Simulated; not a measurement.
# MoRu: single point with PBE

MoRu:

```
CELL_PARAMETERS angstrom
2.77741 0.00000 0.00000
-1.38871 2.40531 0.00000
0.00000 0.00000 4.46371
ATOMIC_POSITIONS crystal
Ru 0.33815 0.65896 0.50709
Mo 0.66600 0.34211 0.99395
```

The cell comes from a database or a generator and needn't be the stable form of this composition.

The cell isn't the ideal one: atoms moved at random, drawn with an rms of 0.05 Å.

```yaml
Program: an electronic-structure code
Task: single point
Functional: PBE
Potentials_or_basis: all-electron LAPW, scalar-relativistic
Cutoff: 270 eV (chosen from the basis error)
Basis_error_allowed: 0.001 eV/atom
k_mesh: 11 × 11 × 6
Occupations: fermi-dirac, width 0.05 eV
Spin: no spin polarisation
```

```
Pressure               : -2.0 GPa
Largest force          : 0.238 eV/Å
Band gap on the k mesh : none (metal or under the smearing width)
```

Forces on the atoms (eV/Å):
```
Ru  -0.085  0.097 -0.199
Mo   0.085 -0.097  0.199
```

Stress tensor (GPa, compression positive):
```
-0.82 -0.49  0.32
-0.49 -1.99 -0.34
 0.32 -0.34 -3.25
```

Levels at points of the mesh, in eV from the Fermi level:
```
            k point  band 26  band 27  band 28  band 29  band 30  band 31
 (0.00, 0.00, 0.00)    -1.36    -0.54    -0.45    -0.17    -0.10     1.66
(0.00, 0.00, -0.50)    -1.95    -1.32    -1.28    -1.19     1.22     1.35
```

Wall time 5.9 min on 1 thread of Arm Neoverse N1, on a shared host, peak memory 1 GiB.
